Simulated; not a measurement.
# NbVC2 (R-3m): equation of state

How stiff is NbVC2 in PBEsol, and what volume does it want? The cell is scaled to several volumes.

All numbers are computed with an electronic-structure code; they aren't measurements. Logs are shortened: lines on timing, memory, paths and dates and some standing lists are left out, and cuts for length are marked.

**1. Starting point**

Symmetry: R-3m, No. 166, trigonal system. Conventional cell: a = 3.086 Å, b = 3.086 Å, c = 15.023 Å, α = 90.00°, β = 90.00°, γ = 120.00°. Nb (site symmetry -3m) has 6 C at 2.23 Å as nearest neighbours. V (site symmetry -3m) has 6 C at 2.13 Å as nearest neighbours. C (site symmetry 3m) is surrounded by 3 V at 2.13 Å and 3 Nb at 2.23 Å.

The cell comes from a database or a generator and needn't be the stable form of this composition.

**2. Single point, PBEsol, collinear spin, ferromagnetic start, 9.71 Å³/atom (volume scaled by 0.94)**

File input.yaml:

```yaml
crystal:
  lattice:
    - [1.5117283949, 0.8727967957, 4.9052797829]
    - [-1.5117283949, 0.8727967957, 4.9052797829]
    - [0.0, -1.7455935914, 4.9052797829]
  atoms:
    - { symbol: Nb, position: [0.0, 0.0, 0.0] }
    - { symbol: V, position: [0.5, 0.5, 0.5], spin: 2.0 }
    - { symbol: C, position: [0.244425, 0.244425, 0.244425] }
    - { symbol: C, position: [0.755575, 0.755575, 0.755575] }
hamiltonian:
  xc: pbesol
  pseudopotentials: { kind: paw }
magnetization:
  spin_polarized: true
kpoints:
  mp_grid: { grid: [10, 10, 10] }
scf:
  occupations: { method: fermi_dirac, width: 0.05 }
output:
  forces: true
  stress: true
  eigenvalues: true
  write_density: true
  write_potential: true
  elf: true
  volumetric_format: npy
```

Potentials or basis: built-in PAW.

The run is started by

```console
> dft run input.yaml --threads 2 --pin off --max-ram 5632MiB --backend cpu --events-out ev --progress --plain --runs-dir out
```

The program printed:

```text
Warning: RAYON_NUM_THREADS=2 ignored (pool sized by the plan → 2); use --threads N
basis.fft_grid_basis auto: the FFT boxes are laid along the combinations [[1, -1, 0], [0, 1, 0], [0, -1, 1]] of the cell's own vectors, 3.023, 5.207 and 3.023 Å long. The dense box has 24×36×24 points. Along the cell's own vectors, as sized, it would have 36×36×36, 2.25 times as many. Of the 12 symmetry operations that the crystal satisfies within crystal.symmetry.tolerance (time reversal apart; of a slab, those that keep its plane) the dense box along the cell's own vectors carries 12, and the one as laid loses 8 of those. basis.fft_grid_basis: typed keeps the cell's own vectors: state it where this run's energies or levels are differenced outside the engine with another run's, or held beside a run that keeps those vectors. Those combinations have planes normal to reciprocal vector 3, as the cell's own vectors have. Each planar average written beside output.write_density, output.write_potential has a row for each plane of the box: 24. The volumetric files lie along those combinations, not along the cell's own vectors: a cube or XSF file states them, and fields.json those of NumPy files.
Engine: dft, x86_64-unknown-linux-gnu
Pseudopotentials: kind: paw
Pseudopotential: Nb, paw, valence charge 13, recommended cutoff 420 eV (normal), Nb.paw
Pseudopotential: V, paw, valence charge 13, recommended cutoff 420 eV (normal), V.paw
Pseudopotential: C, paw, valence charge 4, recommended cutoff 420 eV (normal), C.paw
Functional definition: PBEsol
  exchange = pbesol_x
  correlation = pbesol_c
Crystal: 4 atoms, lattice volume = 38.833 Å³
Basis set: ecut = 420 eV, 743 PW (Γ), FFT grids on a1−a2, a2, −a2+a3, exchange–correlation on 48×72×48 points (8 copies of the dense FFT grid, shifted against one another)
Bands: 22, of which v1, the nominal top of the filled ones, is band 17 counted from 1 (16 counted from 0)
Symmetry: 12 space group operations
Space group: R-3m (ITA 166), of the structure as read, at distance tolerance 3.4e-5 Å
Magnetic group: BNS 166.97 (UNI 1327), of the structure as read, at distance tolerance 3.4e-5 Å
k-points: 116 of 1000
Non-local potential: Nb, projectors of the file, l = 0: 3, l = 1: 2, l = 2: 2, l = 3: 1
Non-local potential: V, projectors of the file, l = 0: 3, l = 1: 2, l = 2: 3, l = 3: 1
Non-local potential: C, projectors of the file, l = 0: 2, l = 1: 2, l = 2: 1
PAW form: soft (Blöchl's): semilocal exchange-correlation on the pseudo side does not see the compensation charge
PAW frozen core: Nb, regenerated for the run's functional, and the local potential with it (the file was generated under x = pbe(κ = 0.804, μ = 0.2195149727645171), c = pbe(β = 0.06672455060314922))
PAW frozen core: V, regenerated for the run's functional, and the local potential with it (the file was generated under x = pbe(κ = 0.804, μ = 0.2195149727645171), c = pbe(β = 0.06672455060314922))
PAW frozen core: C, regenerated for the run's functional, and the local potential with it (the file was generated under x = pbe(κ = 0.804, μ = 0.2195149727645171), c = pbe(β = 0.06672455060314922))
PAW one-centre angular grid: Nb, 590 points (default); XC on 64 Gauss nodes
PAW one-centre angular grid: V, 590 points (default); XC on 64 Gauss nodes
PAW one-centre angular grid: C, 110 points (default); XC on 64 Gauss nodes
Initial density: superposition of atomic densities (chi_scale 0.1, normalization cell, long waves kept (reshape's long-wave potential 0.01 eV rms))
Starting moments: Σ|m| = 2 μB on 1 of 4 sites
Initial wavefunctions: pseudopotential atomic-orbital guess
Functional: x = pbesol(κ = 0.804, μ = 0.12345679012345678), c = pbesol(β = 0.046)
SCF iter   1: F=—  HF=-7880.964288 eV  |F-HF|=—  |Δ(HF+E_count)|=         —  Δρ=1.38e-1 (↑1.38e-1 ↓8.41e-2)  dr2=1.51e1  dr2_m=2.07e0  M=0.158 μB ∫|m|=0.333 μB  β_m=0.30  ethr=3.10e-3  ⟨swp⟩=5.2  Hψ=19416  notcnv=0
Mixer restart at iter 1: flushing history
preconditioner: auto → Kerker (q_TF=auto, 2.669 Å⁻¹)  [metal: Δε(μ)=0.017 eV  Ē_g=8.806 eV  σ=0.050 eV  W_gap=0.09  n_scr=16 (ndim 8)  ℏωp=25.3 eV  f_vac=0.000  D(μ)=1.36/eV (n_scr^D=8)]
spin=Collinear: Kerker preconditioning applied to the charge; magnetization (m = ρ↑ − ρ↓) channel mixes plain (no charge-response kernel on spin).
SCF iter   2: F=—  HF=-7877.068947 eV  |F-HF|=—  |Δ(HF+E_count)|=    3.90e0  Δρ=7.91e-2 (↑7.91e-2 ↓5.70e-2)  dr2=4.11e0  dr2_m=1.04e0  M=0.152 μB ∫|m|=0.301 μB  β_m=0.48  ethr=3.10e-3  ⟨swp⟩=2.1  Hψ=11396  notcnv=0  defer=21
[... 7 lines left out ...]
SCF iter  10: F=—  HF=-7876.229531 eV  |F-HF|=—  |Δ(HF+E_count)|=   2.16e-7  Δρ=9.05e-6 (↑3.52e-6 ↓9.05e-6)  dr2=2.34e-8  dr2_m=1.18e-8  M=0.000 μB ∫|m|=0.000 μB  β_m=0.99  ethr=2.12e-9  ⟨swp⟩=2.0  Hψ=6819  notcnv=0
SCF iter  11: F=—  HF=-7876.229531 eV  |F-HF|=—  |Δ(HF+E_count)|=   1.80e-9  Δρ=6.48e-7 (↑6.48e-7 ↓5.00e-7)  dr2=7.00e-10  dr2_m=1.40e-11  M=0.000 μB ∫|m|=0.000 μB  β_m=1.00  ethr=6.87e-11  ⟨swp⟩=2.0  Hψ=8527  notcnv=0
SCF iter  12: F=-7876.229531 eV  HF=-7876.229531 eV  |F-HF|=6.18e-11  |Δ(HF+E_count)|=  5.64e-11  Δρ=1.55e-7 (↑1.55e-7 ↓1.28e-7)  dr2=6.70e-11  dr2_m=1.45e-13  M=0.000 μB ∫|m|=0.000 μB  ethr=2.06e-12  ⟨swp⟩=4.1  Hψ=21650  notcnv=0
SCF 1 converged in 12 iterations: F = -7876.229531 eV  dr2 = 6.70e-11
the search or the solves at the SCF's close seem to have found levels that the self-consistency loop had missed (the run counts 1). By its estimate they hold under 1e-12 electrons; where the run keeps them, the occupations were computed again with them
WARN: the starting moments were not kept: the SCF closed with an absolute magnetisation of 8.0e-7 μB, where they sum to 2 μB in size (1 site). That is at most 0.1 of that sum. Measured as dr2_m measures the in/out step, that magnetisation stands 2.5e-13 eV from none, at or under the dr2_threshold of 1.0e-7 eV: it is no larger than a step whose dr2_m would equal this threshold. The system may hold no moment; this SCF shows only that its start led to no more than that. To try another start: raise the starting moments (crystal.atoms[].spin, magnetization.per_species, magnetization.initial_magnetization, or on a non-collinear deck that types none of these the spinor_matrix: blocks that start its atoms; where the total moment is fixed, keep their sum and leave initial_magnetization as it is; typed ones take the place of any that the run laid by itself, positive ones on a crystal's lanthanoids without a Hubbard term where scf.initial_density.shell_occupations: [] is typed) or, if the notice of its spin-set hold's release reads "site moments contracting" or "site moments show no strong build", lengthen the hold (scf.mixing.spin_hold: { on: { confirm: 4 } }). Each may lead to a state that holds a moment. A second SCF, from the converged charge density, with the starting moments and any scf.initial_density.shell_occupations laid on it anew, would have followed, and was not run: the deck does not ask for one (magnetization.retry_lost_moments is false, the default). To let it run, set magnetization.retry_lost_moments: true and run the deck again, where that key's refused combinations let it; where memory then withholds it, that run's warning says so.
SCF converged after 12 iterations
Magnetization: 0.0000 μB (17.0000 up, 17.0000 down)
Absolute magnetization: 0.0000 μB (∫|ρ↑−ρ↓|, with the PAW one-centre terms)
Spin contamination: 0.0000 ħ² per cell (⟨S²⟩ above its minimum at these occupations)
Per-site moments (μB) at R_I (Å): [(9.799391764199887e-10, 0.899865212954728), (4.2530070838853455e-7, 0.8609767096018521), (-1.048109295641727e-7, 0.8609767096018521), (-1.0481092971840896e-7, 0.8609767096018525)]
Free energy (F): -7876.229531 eV
Harris-Foulkes:  -7876.229531 eV  (|F-HF|=6.18e-11)
Internal energy: -7876.216826 eV  (E = F + TS)
E sigma→0 (E₀):  -7876.223178 eV
Entropy (-TS):   -0.012705 eV (-3.176 meV/atom)
Fermi energy:    18.777442 eV
--- Per-component energies (eV) ---
  E_band       = -123.696901
  E_kinetic    = 916.229136
  E_local      = -1610.799875  (includes V_loc(G=0)·N_el)
  E_nonlocal   = 125.877532
  E_hartree    = 631.732110
  E_xc         = -404.253728
  E_vxc        = -502.519815  (∫ρ·V_xc dr)
  E_paw        = -4292.182519  (= ΣΔE_a)
  E_vpaw       = -315.948527  (= ΣTr[D̂ρ^β])
  E_aug_tail   = 0.000281  (compensation charges beyond the density's cutoff)
  E_ewald      = -3243.200353
  E_core_change = 0.380589  (= ΣΔE_core)
  E_smearing   = -0.012705  (= −TS)
  E_closure    = 0.000000  (closes the sum)
  Σ components = -7876.229531   (vs F -7876.229531, Δ=0.00e0)
--- Forces (eV/Å), atoms counted from 1 ---
  atom   1  Nb     0.00000000     0.00000000    -0.00000000
  atom   2  V      0.00000000     0.00000000    -0.00000000
  atom   3  C     -0.00000000    -0.00000000    -0.00201195
  atom   4  C      0.00000000     0.00000000     0.00201195
  max |Σ_I F_I| component: 4.34e-19 eV/Å
--- Stress (GPa, compression-positive) ---
        6.947990       0.000000      -0.000000
        0.000000       6.947990       0.000000
       -0.000000       0.000000       5.586710
  P = ⅓ Tr σ = 6.4942 GPa (64.942 kbar)
--- Band table (eV; the first three rows and the last of 232) ---
  k-point 0 ↑: bands = ["-45.9014", "-36.6162", "-19.8915", "-19.7659", "-19.7659", "-12.9314", "-12.3421", "-12.3421", "4.8240", "9.0049", "11.0139", "13.8022", "13.8022", "17.5161", "17.5161", "17.5706", "18.8722", "18.8722", "19.1160", "19.1160", "19.2303", "20.5976"]
  k-point 1 ↑: bands = ["-45.8984", "-36.6044", "-19.8861", "-19.7914", "-19.7717", "-12.9150", "-12.4414", "-12.3636", "5.0602", "8.7819", "11.3069", "13.9264", "13.9311", "16.8031", "17.0318", "17.1666", "17.6281", "18.5881", "19.5594", "19.8824", "20.3071", "20.7353"]
  k-point 2 ↑: bands = ["-45.8904", "-36.5733", "-19.8719", "-19.8575", "-19.7870", "-12.8719", "-12.6944", "-12.4192", "5.7009", "8.3516", "11.9759", "14.1037", "14.2534", "15.0122", "16.0195", "16.4479", "17.6999", "18.9687", "19.9197", "20.1299", "20.4711", "21.6439"]
  k-point 115 ↓: bands = ["-45.9013", "-36.6169", "-19.8794", "-19.7659", "-19.7659", "-12.9642", "-12.3427", "-12.3427", "6.2770", "6.4691", "14.1367", "14.4352", "15.1241", "15.1241", "15.1598", "15.1598", "18.5815", "18.5815", "19.3154", "19.3154", "19.8200", "20.7093"]
```

Run time: 6 s. Hardware: 2 threads of Intel Xeon 6975P-C (Granite Rapids), shared host; peak memory 0.53 GiB.

Results:

```yaml
Free_energy: -7876.2295 eV
Pressure: 6.5 GPa
Band_gap_on_the_k_mesh: none (metal or under the smearing width)
Net_moment: 0.00 μB per cell
Absolute_moment: 0.00 μB per cell
```

Caveat: the pressure holds a Pulay correction of +0.3 GPa for the finite cutoff; the PAW data sets come from PBE, with cores solved anew for the run's functional, which leaves a small shift of forces and pressure; the starting moments weren't kept.

**3. Single point, PBEsol, collinear spin, ferromagnetic start, 9.91 Å³/atom (volume scaled by 0.96)**

Edit input.yaml of step 2 so:

```diff
@@ -2,5 +2,5 @@
   lattice:
-    - [1.5117283949, 0.8727967957, 4.9052797829]
-    - [-1.5117283949, 0.8727967957, 4.9052797829]
-    - [0.0, -1.7455935914, 4.9052797829]
+    - [1.5223747203, 0.8789434545, 4.9398251449]
+    - [-1.5223747203, 0.8789434545, 4.9398251449]
+    - [0.0, -1.7578869091, 4.9398251449]
   atoms:
```

Potentials or basis: built-in PAW.

The run is started by

```console
> dft run input.yaml --threads 2 --pin off --max-ram 5632MiB --backend cpu --events-out ev --progress --plain --runs-dir out
```

Wall time 6.3 s (2 threads of Intel Xeon 6975P-C (Granite Rapids), shared host); peak memory 0.52 GiB.

The run converged. Its results:

| Quantity | Value |
| --- | --- |
| Free energy | -7876.2446 eV |
| Pressure | -0.5 GPa |
| Largest force | 0.065 eV/Å |
| Band gap on the k mesh | none (metal or under the smearing width) |
| Net moment | 0.00 μB per cell |
| Absolute moment | 0.00 μB per cell |

Caveat: the PAW data sets come from PBE, with cores solved anew for the run's functional, which leaves a small shift of forces and pressure; the starting moments weren't kept.

**4. Single point, PBEsol, collinear spin, ferromagnetic start, 10.12 Å³/atom (volume scaled by 0.98)**

Edit input.yaml of step 3 so:

```diff
@@ -2,5 +2,5 @@
   lattice:
-    - [1.5223747203, 0.8789434545, 4.9398251449]
-    - [-1.5223747203, 0.8789434545, 4.9398251449]
-    - [0.0, -1.7578869091, 4.9398251449]
+    - [1.5328741881, 0.8850053251, 4.9738939811]
+    - [-1.5328741881, 0.8850053251, 4.9738939811]
+    - [0.0, -1.7700106502, 4.9738939811]
   atoms:
@@ -23,5 +23 @@
   eigenvalues: true
-  write_density: true
-  write_potential: true
-  elf: true
-  volumetric_format: npy
```

The run is started by

```console
> dft run input.yaml --threads 2 --pin off --max-ram 5632MiB --backend cpu --events-out ev --progress --plain --runs-dir out
```

It took 6.1 s on 2 threads of Intel Xeon 6975P-C (Granite Rapids), shared host; peak memory 0.52 GiB.

Results (log left out):

| Item | Value |
| --- | --- |
| Free energy | -7876.2253 eV |
| Pressure | -6.8 GPa |
| Largest force | 0.127 eV/Å |
| Band gap on the k mesh | none (metal or under the smearing width) |
| Net moment | 0.00 μB per cell |
| Absolute moment | 0.00 μB per cell |

Caveat: the PAW data sets come from PBE, with cores solved anew for the run's functional, which leaves a small shift of forces and pressure; the starting moments weren't kept.

**5. Single point, PBEsol, collinear spin, ferromagnetic start, 10.33 Å³/atom**

Edit input.yaml of step 4 so:

```diff
@@ -2,5 +2,5 @@
   lattice:
-    - [1.5328741881, 0.8850053251, 4.9738939811]
-    - [-1.5328741881, 0.8850053251, 4.9738939811]
-    - [0.0, -1.7700106502, 4.9738939811]
+    - [1.5432317603, 0.8909852722, 5.0075023923]
+    - [-1.5432317603, 0.8909852722, 5.0075023923]
+    - [0.0, -1.7819705444, 5.0075023923]
   atoms:
```

The run is started by

```console
> dft run input.yaml --threads 2 --pin off --max-ram 5632MiB --backend cpu --events-out ev --progress --plain --runs-dir out
```

Run time: 5.7 s. Hardware: 2 threads of Intel Xeon 6975P-C (Granite Rapids), shared host; peak memory 0.53 GiB.

Results (log left out):

- Free energy: -7876.1752 eV
- Pressure: -12.5 GPa
- Largest force: 0.184 eV/Å
- Band gap on the k mesh: none (metal or under the smearing width)
- Net moment: 0.00 μB per cell
- Absolute moment: 0.00 μB per cell

Caveat: the PAW data sets come from PBE, with cores solved anew for the run's functional, which leaves a small shift of forces and pressure; the starting moments weren't kept.

**6. Single point, PBEsol, collinear spin, ferromagnetic start, 10.53 Å³/atom (volume scaled by 1.02)**

Edit input.yaml of step 5 so:

```diff
@@ -2,5 +2,5 @@
   lattice:
-    - [1.5432317603, 0.8909852722, 5.0075023923]
-    - [-1.5432317603, 0.8909852722, 5.0075023923]
-    - [0.0, -1.7819705444, 5.0075023923]
+    - [1.553452136, 0.8968860089, 5.0406656263]
+    - [-1.553452136, 0.8968860089, 5.0406656263]
+    - [0.0, -1.7937720178, 5.0406656263]
   atoms:
@@ -23 +23,5 @@
   eigenvalues: true
+  write_density: true
+  write_potential: true
+  elf: true
+  volumetric_format: npy
```

Potentials or basis: built-in PAW.

The run is started by

```console
> dft run input.yaml --threads 2 --pin off --max-ram 5632MiB --backend cpu --events-out ev --progress --plain --runs-dir out
```

It took 8.8 s on 2 threads of Intel Xeon 6975P-C (Granite Rapids), shared host; peak memory 0.53 GiB.

It converged, with:

```
Free energy            : -7876.0974 eV
Pressure               : -17.6 GPa
Largest force          : 0.237 eV/Å
Band gap on the k mesh : none (metal or under the smearing width)
Net moment             : 0.00 μB per cell
Absolute moment        : 0.00 μB per cell
```

Caveat: the PAW data sets come from PBE, with cores solved anew for the run's functional, which leaves a small shift of forces and pressure; the starting moments weren't kept.

**7. Single point, PBEsol, collinear spin, ferromagnetic start, 10.74 Å³/atom (volume scaled by 1.04)**

Edit input.yaml of step 6 so:

```diff
@@ -2,5 +2,5 @@
   lattice:
-    - [1.553452136, 0.8968860089, 5.0406656263]
-    - [-1.553452136, 0.8968860089, 5.0406656263]
-    - [0.0, -1.7937720178, 5.0406656263]
+    - [1.5635397702, 0.9027101072, 5.0733981384]
+    - [-1.5635397702, 0.9027101072, 5.0733981384]
+    - [0.0, -1.8054202144, 5.0733981384]
   atoms:
@@ -23,5 +23 @@
   eigenvalues: true
-  write_density: true
-  write_potential: true
-  elf: true
-  volumetric_format: npy
```

The run is started by

```console
> dft run input.yaml --threads 2 --pin off --max-ram 5632MiB --backend cpu --events-out ev --progress --plain --runs-dir out
```

Wall time 7.8 s (2 threads of Intel Xeon 6975P-C (Granite Rapids), shared host); peak memory 0.5 GiB.

It converged, with:

| Item | Value |
| --- | --- |
| Free energy | -7875.9948 eV |
| Pressure | -22.1 GPa |
| Largest force | 0.285 eV/Å |
| Band gap on the k mesh | none (metal or under the smearing width) |
| Net moment | 0.00 μB per cell |
| Absolute moment | 0.00 μB per cell |

Caveat: the PAW data sets come from PBE, with cores solved anew for the run's functional, which leaves a small shift of forces and pressure; the starting moments weren't kept.

**8. Single point, PBEsol, collinear spin, ferromagnetic start, 10.95 Å³/atom (volume scaled by 1.06)**

Edit input.yaml of step 7 so:

```diff
@@ -2,5 +2,5 @@
   lattice:
-    - [1.5635397702, 0.9027101072, 5.0733981384]
-    - [-1.5635397702, 0.9027101072, 5.0733981384]
-    - [0.0, -1.8054202144, 5.0733981384]
+    - [1.5734988908, 0.9084600081, 5.1057136475]
+    - [-1.5734988908, 0.9084600081, 5.1057136475]
+    - [0.0, -1.8169200162, 5.1057136475]
   atoms:
@@ -23 +23,5 @@
   eigenvalues: true
+  write_density: true
+  write_potential: true
+  elf: true
+  volumetric_format: npy
```

The run is started by

```console
> dft run input.yaml --threads 2 --pin off --max-ram 5632MiB --backend cpu --events-out ev --progress --plain --runs-dir out
```

Wall time 9.3 s (2 threads of Intel Xeon 6975P-C (Granite Rapids), shared host); peak memory 0.54 GiB.

The run converged. Its results:

```
Free energy            : -7875.8699 eV
Pressure               : -26.2 GPa
Largest force          : 0.330 eV/Å
Band gap on the k mesh : none (metal or under the smearing width)
Net moment             : 0.00 μB per cell
Absolute moment        : 0.00 μB per cell
```

Caveat: the PAW data sets come from PBE, with cores solved anew for the run's functional, which leaves a small shift of forces and pressure; the starting moments weren't kept.

**9. Equation of state, PBEsol, collinear spin, ferromagnetic start**

Potentials or basis: built-in PAW.

No new run: the results of the series are fitted here.

Results:

```yaml
Equilibrium_volume: 9.90 Å³/atom
Bulk_modulus_at_fixed_shape_and_positions: 322 GPa
Pressure_derivative_of_the_bulk_modulus: 4.2
```

Energy against volume, from the lowest point:
```csv
volume (Å³/atom),energy (meV/atom)
9.708,3.76
9.915,0.00
10.121,4.82
10.328,17.35
10.535,36.80
10.741,62.45
10.948,93.68
```

Caveat: the cell was scaled at fixed shape and fractional positions, which overstates the stiffness of a crystal with free parameters, most of all of layers and chains.
